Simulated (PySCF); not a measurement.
# PAsAsSb tetrahedron (SbAs2P): fields and orbitals, part 2 of 2

Aim: take PAsAsSb tetrahedron (SbAs2P) and compute its lowest excited states and localise its valence orbitals.

PySCF 2.14.0; Gaussian basis, gas phase.

**4. Localised orbitals (PBE/def2-svp)**

input.py reads:

```python
import numpy as np
from pyscf import gto, scf, dft, lo
from pyscf.data.elements import chemcore

def solve(mol, dm0=None, hcore=None):
    mf = (dft.UKS if mol.spin else dft.RKS)(mol, xc='pbe')
    mf.grids.level = 3
    mf = mf.density_fit(auxbasis='def2-universal-jkfit')
    mf.conv_tol, mf.max_cycle = 1e-8, 80
    if hcore is not None:
        mf.get_hcore = lambda *args: hcore
    mf.kernel(dm0)
    if not mf.converged:
        mf = mf.newton().run(mf.mo_coeff, mf.mo_occ, max_cycle=30)
    assert mf.converged, 'SCF not converged'
    return mf

mol = gto.M(atom='''
P      0.46101     0.00013     1.59740
As     0.94118    -1.18518    -0.28702
As     0.94137     1.18503    -0.28712
Sb    -1.35372     0.00006    -0.09832
''', basis='def2-svp', ecp={'Sb': 'def2-svp'}, charge=0, spin=0, verbose=4)
mf = solve(mol)
occ_all = mf.mo_coeff[:, mf.mo_occ > 0]
occ = occ_all[:, chemcore(mol):]
pm = lo.PM(mol, occ, pop_method='meta_lowdin')
loc = pm.kernel()
for _ in range(5):
    new, stable = pm.stability_jacobi(return_status=True)
    if stable:
        break
    loc = pm.kernel(new)
fock, s = mf.get_fock(), mf.get_ovlp()
ortho = lo.orth_ao(mol, 'meta_lowdin')
labels = mol.ao_labels(fmt=None)
vir = loc[:, :0]
both = np.hstack([loc, vir])
p = (ortho.T @ s @ both) ** 2
pop = np.array([p[[l[0] == a for l in labels]].sum(0) for a in range(mol.natm)])
spd = np.array([[p[[l[0] == a and l[2][-1] == k for l in labels]].sum(0) for k in 'spd'] for a in range(mol.natm)])
eps = np.einsum('pi,pq,qi->i', both, fock, both)
for i in np.argsort(eps):
    top = np.argsort(-pop[:, i])[:3]
    print('%3d %s %9.4f Eh ' % (i + 1, 'occ' if i < loc.shape[1] else 'vir', eps[i]), '  '.join('%s%d %.3f' % (mol.atom_symbol(a), a + 1, pop[a, i]) for a in top))
np.savez('result.npz', c=both, nocc=loc.shape[1], pop=pop, spd=spd, eps=eps, e=mf.e_tot)
```

The run is started by

```console
$ OMP_NUM_THREADS=1 python input.py
```

The log of the run:

```text
[ENV] PYSCF_TMPDIR <dir>
[ENV] PYSCF_MAX_MEMORY 1375
[INPUT] verbose = 4
[INPUT] num. atoms = 4
[INPUT] num. electrons = 104
[INPUT] charge = 0
[INPUT] spin (= nelec alpha-beta = 2S) = 0
[INPUT] symmetry False subgroup None
[INPUT] Mole.unit = angstrom
[INPUT] Symbol           X                Y                Z      unit          X                Y                Z       unit  Magmom
[INPUT]  1 P      0.461010000000   0.000130000000   1.597400000000 AA    0.871182640686   0.000245664396   3.018648511380 Bohr   0.0
[INPUT]  2 As     0.941180000000  -1.185180000000  -0.287020000000 AA    1.778572433918  -2.239665608312  -0.542389192273 Bohr   0.0
[INPUT]  3 As     0.941370000000   1.185030000000  -0.287120000000 AA    1.778931481882   2.239382149393  -0.542578164885 Bohr   0.0
[INPUT]  4 Sb    -1.353720000000   0.000060000000  -0.098320000000 AA   -2.558160049346   0.000113383567  -0.185797872567 Bohr   0.0

nuclear repulsion = 856.853067997833
number of shells = 42
number of NR pGTOs = 245
number of NR cGTOs = 108
basis = def2-svp
ecp = {'Sb': 'def2-svp'}

******** <class 'pyscf.df.df_jk.DFRKS'> ********
method = DFRKS
initial guess = minao
damping factor = 0
level_shift factor = 0
DIIS = <class 'pyscf.scf.diis.CDIIS'>
diis_start_cycle = 1
diis_space = 8
diis_damp = 0
SCF conv_tol = 1e-08
SCF conv_tol_grad = None
SCF max_cycles = 80
direct_scf = False
XC library pyscf.dft.libxc version 7.0.0
    S. Lehtola, C. Steigemann, M. J.T. Oliveira, and M. A.L. Marques.,  SoftwareX 7, 1–5 (2018)
XC functionals = pbe
    J. P. Perdew, K. Burke, and M. Ernzerhof.,  Phys. Rev. Lett. 77, 3865 (1996)
    J. P. Perdew, K. Burke, and M. Ernzerhof.,  Phys. Rev. Lett. 78, 1396 (1997)
    J. P. Perdew, K. Burke, and M. Ernzerhof.,  Phys. Rev. Lett. 77, 3865 (1996)
    J. P. Perdew, K. Burke, and M. Ernzerhof.,  Phys. Rev. Lett. 78, 1396 (1997)
radial grids:
    Treutler-Ahlrichs [JCP 102, 346 (1995); DOI:10.1063/1.469408] (M4) radial grids

becke partition: Becke, JCP 88, 2547 (1988); DOI:10.1063/1.454033
pruning grids: <function nwchem_prune at 0xeeb6c4aef600>
grids dens level: 3
symmetrized grids: False
atomic radii adjust function: <function treutler_atomic_radii_adjust at 0xeeb6c4b24540>
small_rho_cutoff = 0
Set gradient conv threshold to 0.0001
Initial guess from minao.
tot grids = 81992
init E= -5026.07579155877
  HOMO = -0.592549875199474  LUMO = -0.538720704127409  gap/eV = 1.46477
cycle= 1 E= -5048.27668378535  delta_E= -22.2  |g|= 3.53  |ddm|= 11.1
  HOMO = 0.088444441696433  LUMO = 0.11736452580258  gap/eV = 0.78696
cycle= 2 E= -4972.86212244077  delta_E= 75.4  |g|= 9.29  |ddm|= 40.4
  HOMO = -0.175802434768446  LUMO = -0.0712306551077047  gap/eV = 2.84554
cycle= 3 E= -5051.3781536791  delta_E= -78.5  |g|= 1.42  |ddm|= 39.9
  HOMO = -0.278170843163167  LUMO = -0.140026545961131  gap/eV = 3.75910
cycle= 4 E= -5051.54861540805  delta_E= -0.17  |g|= 1.08  |ddm|= 3.05
  HOMO = -0.191508445470668  LUMO = -0.0787042985667838  gap/eV = 3.06956
cycle= 5 E= -5051.7527277678  delta_E= -0.204  |g|= 0.765  |ddm|= 2.51
  HOMO = -0.206253248423439  LUMO = -0.0710168485707885  gap/eV = 3.67997
cycle= 6 E= -5051.9297133372  delta_E= -0.177  |g|= 0.351  |ddm|= 1.26
  HOMO = -0.218335385010766  LUMO = -0.0721964536371135  gap/eV = 3.97664
cycle= 7 E= -5051.94921908694  delta_E= -0.0195  |g|= 0.248  |ddm|= 0.808
  HOMO = -0.217930780491137  LUMO = -0.0722016199547012  gap/eV = 3.96549
cycle= 8 E= -5051.97415314249  delta_E= -0.0249  |g|= 0.0206  |ddm|= 0.385
  HOMO = -0.217781931238068  LUMO = -0.0721374261962869  gap/eV = 3.96319
cycle= 9 E= -5051.97429893304  delta_E= -0.000146  |g|= 0.0098  |ddm|= 0.0451
  HOMO = -0.217806697930216  LUMO = -0.072234084934637  gap/eV = 3.96123
cycle= 10 E= -5051.97433417704  delta_E= -3.52e-05  |g|= 0.000964  |ddm|= 0.0149
  HOMO = -0.217820202319656  LUMO = -0.0722261207228791  gap/eV = 3.96182
cycle= 11 E= -5051.97433455639  delta_E= -3.79e-07  |g|= 0.000291  |ddm|= 0.00191
  HOMO = -0.217828697822656  LUMO = -0.0722355610929833  gap/eV = 3.96179
cycle= 12 E= -5051.97433457918  delta_E= -2.28e-08  |g|= 0.000205  |ddm|= 0.000723
  HOMO = -0.21783084977938  LUMO = -0.072237607348125  gap/eV = 3.96179
cycle= 13 E= -5051.97433459447  delta_E= -1.53e-08  |g|= 3.75e-05  |ddm|= 0.000335
  HOMO = -0.217829740381251  LUMO = -0.0722361405379731  gap/eV = 3.96180
cycle= 14 E= -5051.97433459503  delta_E= -5.58e-10  |g|= 1.18e-05  |ddm|= 8.19e-05
  HOMO = -0.217829093872572  LUMO = -0.0722361604019258  gap/eV = 3.96179
Extra cycle  E= -5051.97433459459  delta_E= 4.34e-10  |g|= 3.38e-05  |ddm|= 7.57e-05
converged SCF energy = -5051.97433459459

******** <class 'pyscf.lo.pipek.PipekMezey'> ********
conv_tol = 1e-06
conv_tol_grad = None
max_cycle = 100
max_stepsize = 0.05
max_iters = 20
kf_interval = 5
kf_trust_region = 5
ah_start_tol = 1000000000.0
ah_start_cycle = 1
ah_level_shift = 0
ah_conv_tol = 1e-12
ah_lindep = 1e-14
ah_max_cycle = 40
ah_trust_region = 3
init_guess = atomic
algorithm = ciah
pop_method = meta_lowdin
exponent = 2
Set conv_tol_grad to 0.000316228
Init f(x)= 21.581657316436  |g|= 0.967957
macro= 1  f(x)= 22.181159495325  delta_f= 0.599502  |g|= 0.519844  4 KF 21 Hx
macro= 2  f(x)= 22.243934427141  delta_f= 0.0627749  |g|= 0.0310019  5 KF 26 Hx
macro= 3  f(x)= 22.244013517408  delta_f= 7.90903e-05  |g|= 0.0059449  5 KF 30 Hx
macro= 4  f(x)= 22.244026085925  delta_f= 1.25685e-05  |g|= 0.00177857  5 KF 27 Hx
macro= 5  f(x)= 22.24402902548  delta_f= 2.93955e-06  |g|= 0.000906928  3 KF 15 Hx
macro= 6  f(x)= 22.244029928357  delta_f= 9.02877e-07  |g|= 0.000866396  1 KF 5 Hx
macro= 7  f(x)= 22.244029951784  delta_f= 2.34277e-08  |g|= 7.67259e-06  1 KF 2 Hx
macro X = 7  f(x)= 22.244029951784  |g|= 7.67259e-06  14 intor 24 KF 126 Hx
PipekMezey is stable in the Jacobi stability analysis
  1 occ   -1.5158 Eh  As2 1.000  As3 0.000  Sb4 0.000
  6 occ   -1.5158 Eh  As3 1.000  As2 0.000  Sb4 0.000
  3 occ   -1.5152 Eh  As2 1.000  P1 0.000  As3 0.000
 10 occ   -1.5152 Eh  As3 1.000  P1 0.000  As2 0.000
  2 occ   -1.5149 Eh  As2 1.000  Sb4 0.000  As3 0.000
  4 occ   -1.5149 Eh  As3 1.000  Sb4 0.000  As2 0.000
  9 occ   -1.5140 Eh  As2 1.000  P1 0.000  As3 0.000
  5 occ   -1.5140 Eh  As3 1.000  P1 0.000  As2 0.000
  8 occ   -1.5139 Eh  As2 1.000  P1 0.000  Sb4 0.000
  7 occ   -1.5139 Eh  As3 1.000  P1 0.000  Sb4 0.000
 13 occ   -1.2158 Eh  Sb4 1.000  As3 0.000  As2 0.000
 15 occ   -1.0997 Eh  Sb4 0.995  As3 0.003  P1 0.002
 25 occ   -1.0989 Eh  Sb4 0.995  As2 0.003  P1 0.002
 14 occ   -1.0424 Eh  Sb4 0.994  As3 0.003  As2 0.003
 12 occ   -1.0333 Eh  Sb4 0.993  P1 0.006  As2 0.000
 11 occ   -0.9686 Eh  Sb4 0.991  As3 0.004  As2 0.004
 17 occ   -0.4439 Eh  As2 0.997  Sb4 0.002  P1 0.001
 18 occ   -0.4438 Eh  As3 0.997  Sb4 0.002  P1 0.001
 19 occ   -0.4278 Eh  P1 0.996  Sb4 0.002  As2 0.001
 16 occ   -0.3680 Eh  P1 0.510  As3 0.482  Sb4 0.004
 22 occ   -0.3680 Eh  P1 0.510  As2 0.482  Sb4 0.004
 23 occ   -0.3543 Eh  As2 0.496  As3 0.496  P1 0.004
 21 occ   -0.2972 Eh  P1 0.751  Sb4 0.237  As3 0.006
 24 occ   -0.2719 Eh  As2 0.745  Sb4 0.243  As3 0.006
 20 occ   -0.2719 Eh  As3 0.745  Sb4 0.243  As2 0.006
```

Wall time 21 s (1 thread of Arm Neoverse V2, shared host); peak memory 0.43 GiB.

**5. Results**

What follows sums up all 2 parts.

| quantity | value |
| --- | --- |
| lowest singlet excitation (PBE0/def2-tzvp) | 4.08 eV |
| localised occupied orbitals above −45 eV (PBE/def2-svp) | 25 |

In words: All values hold at the given geometry, in the gas phase.
